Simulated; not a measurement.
**BGeHO (singlet): correlated methods under varied settings**

What do other methods and options give for BGeHO (singlet) at this geometry, and how long do they take?

Computed with an electronic-structure code, Gaussian basis. Level: the settings change from run to run.

18 further runs of the same task are left out: 6 that didn't finish, 12 set aside as unsound or not needed. Runs told in other sessions of the task aren't counted.

### 1 The geometry

The geometry is a PBE0/def2-TZVP stationary point (not a proven minimum) of the parent state, kept for this charge and spin. No spin-orbit coupling is included. The filled d shell of Ge may be among the frozen orbitals whatever the setting's name suggests.

4 atoms, charge 0, spin multiplicity 1.

Atoms are counted from 1 here; the program's logs count them from 0.

Bond lengths: B1–Ge2 2.020 Å, Ge2–O3 1.643 Å, Ge2–H4 1.543 Å. Angles: B1–Ge2–O3 123.0°, B1–Ge2–H4 111.0°, O3–Ge2–H4 126.0°.

### 2 BCCD on RHF/STO-3G

Contents of in.yaml:

```yaml
crystal:
  periodic: [false, false, false]
  atoms:
    - {symbol: B, position_ang: [0.000000, -0.774100, 1.802429]}
    - {symbol: Ge, position_ang: [0.000000, 0.212658, 0.039677]}
    - {symbol: O, position_ang: [0.000000, -0.552059, -1.414527]}
    - {symbol: H, position_ang: [0.000000, 1.740121, 0.261323]}
basis:
  gaussian: {orbitals: STO-3G}
magnetization: {spin_polarized: false}
correlation: {method: bccd, electrons: outside_noble_gas}
scf: {lower_state_search: off}
output: {forces: true}
```

Launch:

```sh
$ dft run in.yaml --threads 1 --pin off --events-out ev --progress --plain --max-ram 2393MiB
```

Standard output, shortened:

```text
Functional definition: HF
  name "HF"
  cite "Fock, Z. Phys. 61, 126 (1930) doi:10.1007/BF01340294"
  parent pbe
[...]
327 factors; integrals over basis functions are off by at most 4.7e-5 eV
[...]
mean field -58512.14840687 eV, -2150.2817929938 hartree, gradient 3.1e-6 eV, S^2 0.000000; 0 other end points of the search recorded, 0 dependent functions left out; unrestricted orbitals would lower it
16 core orbitals not correlated, not the lowest: weight in the atoms' cores, before any rotation towards them, 0.863 or more for the frozen orbitals, at most 0.143 for the correlated occupied ones
reference -58512.14840687 eV, -2150.2817929938 hartree; 7, 7 occupied and 6, 6 virtual orbitals, 327 factors
second order -4.03177349 eV of doubles, -0.00000000 eV of singles
cycle   1  -4.32423342 eV  change   -2.9e-1 eV  update   1.4e-1
[...]
cycle  18  -5.13714740 eV  change   -1.4e-6 eV  update   1.7e-6
[...]
Total energy: -58517.28555427 eV, -2150.4705796788 hartree
Atom 0 at     0.000000    -0.774100     1.802429 Å, force    -0.000000    -0.815700     1.389735 eV/Å
Atom 1 at     0.000000     0.212658     0.039677 Å, force     0.000000     1.273280    -0.794292 eV/Å
Atom 2 at     0.000000    -0.552059    -1.414527 Å, force     0.000000     0.646509     0.149156 eV/Å
Atom 3 at     0.000000     1.740121     0.261323 Å, force    -0.000000    -1.104089    -0.744599 eV/Å
Dipole moment:     0.000000     0.152049     0.122074 e Å
Checks for a lower state left out: starts, cluster_reference, orbital_swaps, neighbouring_geometries, increment
```

Wall time 0.51 s (1 thread of Arm Neoverse V1, shared host).

From the report: correlation -5.1371 eV; largest double amplitude 0.24.

### 3 HF/6-31G

Contents of in.yaml:

```yaml
crystal:
  periodic: [false, false, false]
  atoms:
    - {symbol: B, position_ang: [0.000000, -0.774100, 1.802429]}
    - {symbol: Ge, position_ang: [0.000000, 0.212658, 0.039677]}
    - {symbol: O, position_ang: [0.000000, -0.552059, -1.414527]}
    - {symbol: H, position_ang: [0.000000, 1.740121, 0.261323]}
basis:
  gaussian: {orbitals: 6-31G, fitting: {mean_field: def2-universal-jkfit}}
magnetization: {spin_polarized: true, initial_magnetization: 0}
hamiltonian: {xc: hf}
output: {orbitals: {seedname: orbitals}}
```

The command is unchanged.

Standard output, shortened:

```text
Functional definition: HF
  name "HF"
  cite "Fock, Z. Phys. 61, 126 (1930) doi:10.1007/BF01340294"
  parent pbe
[...]
436 factors; integrals over basis functions are off by at most 8.0e-2 eV
[...]
mean field -59182.74794002 eV, -2174.9258712884 hartree, gradient 1.3e-6 eV, S^2 1.290788; 15 other end points of the search recorded, 0 dependent functions left out
reference -59182.74794002 eV, -2174.9258712884 hartree; 23, 23 occupied and 26, 26 virtual orbitals, 436 factors
Total energy: -59182.74794002 eV, -2174.9258712884 hartree
```

Run time: 10 s. Hardware: 1 thread of Arm Neoverse V1, shared host.

From the report: ⟨S²⟩ of the determinant 1.291 (pure singlet: 0.00). The determinant of HF (⟨S²⟩ 1.29) is far from a pure spin state, so its energy mixes those of several spin states; that is harmless only where they are near-degenerate.

### 4 BCCD(T)/def2-mTZVP

Contents of in.yaml:

```yaml
crystal:
  periodic: [false, false, false]
  atoms:
    - {symbol: B, position_ang: [0.000000, -0.774100, 1.802429]}
    - {symbol: Ge, position_ang: [0.000000, 0.212658, 0.039677]}
    - {symbol: O, position_ang: [0.000000, -0.552059, -1.414527]}
    - {symbol: H, position_ang: [0.000000, 1.740121, 0.261323]}
basis:
  gaussian: {orbitals: def2-mTZVP}
magnetization: {spin_polarized: false}
hamiltonian: {xc: {name: r2SCAN}}
correlation: {method: bccd_t, electrons: outside_noble_gas, diis_vectors: 4}
scf: {lower_state_search: light}
output: {forces: true}
```

Launched as before.

Standard output, shortened:

```text
Functional definition: r2SCAN
  name "r2SCAN"
  cite "Furness, Kaplan, Ning, Perdew & Sun, J. Phys. Chem. Lett. 11, 8208 (2020) doi:10.1021/acs.jpclett.0c02405"
  cite "Furness, Kaplan, Ning, Perdew & Sun, J. Phys. Chem. Lett. 11, 9248 (2020) doi:10.1021/acs.jpclett.0c03077"
  parent r2scan
[...]
758 factors; integrals over basis functions are off by at most 8.1e-4 eV
[...]
mean field -59251.09061254 eV, -2177.4374181792 hartree, gradient 5.0e-6 eV, S^2 0.000000; 4 other end points of the search recorded, 0 dependent functions left out; unrestricted orbitals would lower it
[...]
unrestricted determinant -59194.00305471 eV, -2175.3394891242 hartree, S^2 1.0897
16 core orbitals not correlated: weight in the atoms' cores, before any rotation towards them, 0.989 or more for the frozen orbitals, at most 0.012 for the correlated occupied ones
reference -59192.24338697 eV, -2175.2748225276 hartree; 7, 7 occupied and 59, 59 virtual orbitals, 758 factors
second order -10.84441339 eV of doubles, -0.69823113 eV of singles
cycle   1  -9.71517682 eV  change     1.8e0 eV  update   2.5e-1
[...]
cycle  21  -11.08197331 eV  change   -4.2e-7 eV  update   1.1e-6
perturbative correction -0.58864095 eV, -0.0216321560 hartree
[...]
Total energy: -59203.91400124 eV, -2175.7037096912 hartree
Atom 0 at     0.000000    -0.774100     1.802429 Å, force    -0.000000    -1.271866     2.031777 eV/Å
Atom 1 at     0.000000     0.212658     0.039677 Å, force     0.000000     1.165437    -0.481435 eV/Å
Atom 2 at     0.000000    -0.552059    -1.414527 Å, force    -0.000000    -0.542191    -1.336370 eV/Å
Atom 3 at     0.000000     1.740121     0.261323 Å, force     0.000000     0.648619    -0.213973 eV/Å
Dipole moment:     0.000000     0.406938     0.427290 e Å
```

Wall time 30 s (1 thread of Arm Neoverse V1, shared host); peak memory 0.35 GiB.

From the report: correlation -11.6706 eV; largest double amplitude 0.10.

### 5 CCSDT on UHF/STO-3G

Contents of in.yaml:

```yaml
crystal:
  periodic: [false, false, false]
  atoms:
    - {symbol: B, position_ang: [0.000000, -0.774100, 1.802429]}
    - {symbol: Ge, position_ang: [0.000000, 0.212658, 0.039677]}
    - {symbol: O, position_ang: [0.000000, -0.552059, -1.414527]}
    - {symbol: H, position_ang: [0.000000, 1.740121, 0.261323]}
basis:
  gaussian: {orbitals: STO-3G}
magnetization: {spin_polarized: true, initial_magnetization: 0}
correlation: {method: ccsdt, electrons: outside_noble_gas}
scf: {lower_state_search: off}
output: {forces: true}
```

Launched as before.

Standard output, shortened:

```text
Functional definition: HF
  name "HF"
  cite "Fock, Z. Phys. 61, 126 (1930) doi:10.1007/BF01340294"
  parent pbe
[...]
433 factors; integrals over basis functions are off by at most 4.1e-8 eV
[...]
mean field -58513.75969612 eV, -2150.3410067815 hartree, gradient 1.7e-6 eV, S^2 1.386399; 3 other end points of the search recorded, 0 dependent functions left out
16 core orbitals not correlated, not the lowest: weight in the atoms' cores, before any rotation towards them, 0.723 or more for the frozen orbitals, at most 0.402 for the correlated occupied ones
reference -58513.75969612 eV, -2150.3410067815 hartree; 7, 7 occupied and 6, 6 virtual orbitals, 433 factors
second order -1.69095937 eV of doubles, -0.00000000 eV of singles
cycle   1  -2.15523272 eV  change   -4.6e-1 eV  update   1.0e-1
[...]
cycle  19  -3.74439690 eV  change   -8.4e-8 eV  update   5.9e-8
[...]
Total energy: -58517.50409302 eV, -2150.4786108296 hartree
Atom 0 at     0.000000    -0.774100     1.802429 Å, force    -0.000000    -0.840395     1.488338 eV/Å
Atom 1 at     0.000000     0.212658     0.039677 Å, force     0.000000     1.156054    -0.885924 eV/Å
Atom 2 at     0.000000    -0.552059    -1.414527 Å, force    -0.000000     0.592903     0.068143 eV/Å
Atom 3 at     0.000000     1.740121     0.261323 Å, force     0.000000    -0.908563    -0.670557 eV/Å
Dipole moment:     0.000000     0.162275     0.125998 e Å
Checks for a lower state left out: starts, cluster_reference, orbital_swaps, neighbouring_geometries, increment
```

It took 8 s on 1 thread of Arm Neoverse V1, shared host.

From the report: ⟨S²⟩ of the determinant 1.386 (pure singlet: 0.00); correlation -3.7444 eV; T1 0.134; largest double amplitude 0.34. The determinant of CCSDT (⟨S²⟩ 1.39) is far from a pure spin state, so its energy mixes those of several spin states; high orders of coupled cluster remove much of that, low ones don't.

### 6 CASSCF(2,7)/6-31G

Contents of in.yaml:

```yaml
crystal:
  periodic: [false, false, false]
  atoms:
    - {symbol: B, position_ang: [0.000000, -0.774100, 1.802429]}
    - {symbol: Ge, position_ang: [0.000000, 0.212658, 0.039677]}
    - {symbol: O, position_ang: [0.000000, -0.552059, -1.414527]}
    - {symbol: H, position_ang: [0.000000, 1.740121, 0.261323]}
basis:
  gaussian: {orbitals: 6-31G}
correlation: {active_space: {window: {electrons: 2, orbitals: 7}}}
accuracy: high
```

Same command.

Standard output:

```text
Functional definition: HF
  name "HF"
  cite "Fock, Z. Phys. 61, 126 (1930) doi:10.1007/BF01340294"
  parent pbe
  exchange = exact_x
  correlation = 0
940 factors; integrals over basis functions are off by at most 4.6e-9 eV
mean field evaluation 1: about -59175.0109 eV, gradient 5.1e1 eV
mean field evaluation 2: about -59175.0697 eV, gradient 5.1e1 eV
mean field evaluation 4: about -59181.8191 eV, gradient 4.1e0 eV
mean field evaluation 8: about -59181.9898 eV, gradient 2.4e-1 eV
mean field evaluation 16: about -59181.9911 eV, gradient 2.5e-8 eV
mean field evaluation 32: about -59179.2497 eV, gradient 8.4e-6 eV
mean field evaluation 64: about -59179.4587 eV, gradient 1.5e0 eV
mean field evaluation 96: about -59179.2489 eV, gradient 2.3e-1 eV
mean field -59181.99113247 eV, -2174.8980591238 hartree, gradient 7.7e-8 eV, S^2 0.000000; 7 other end points of the search recorded, 0 dependent functions left out
reference -59181.99113247 eV, -2174.8980591238 hartree; 23, 23 occupied and 26, 26 virtual orbitals, 940 factors
state -59183.18567712 eV, -2174.9419578299 hartree
Total energy: -59183.18567712 eV, -2174.9419578299 hartree
```

Wall time 54 s (1 thread of Arm Neoverse V1, shared host).

From the report: 49 determinants; active occupations 1.83, 0.17, 0.00, 0.00, 0.00, 0.00, 0.00.

### 7 All runs side by side

| level | correlated | functions | energy (eV) | time |
| --- | --- | --- | --- | --- |
| BCCD on RHF/STO-3G | outside noble gas | 29 | -58517.2856 | 0.51 s |
| HF/6-31G |  | 49 | -59182.7479 | 10 s |
| BCCD(T)/def2-mTZVP (on r2SCAN orbitals) | outside noble gas | 82 | -59203.9140 | 30 s |
| CCSDT on UHF/STO-3G | outside noble gas | 29 | -58517.5041 | 8 s |
| CASSCF(2,7)/6-31G |  | 49 | -59183.1857 | 54 s |

### 8 Summary of results

```
quantity                       value
    runs                           5
quickest  BCCD on RHF/STO-3G, 0.51 s
 slowest     CASSCF(2,7)/6-31G, 54 s
```

Total energies in different bases, with other cores or another treatment of relativity can't be set against each other. «valence» and «outside noble gas» are the program's key words; the logs give how many orbitals each freezes, and for Ga to Kr the 3d shell needn't follow the word's plain sense. CASSCF(2,7)/6-31G took 106 times as long as BCCD on RHF/STO-3G; the jobs differ in more than the method.
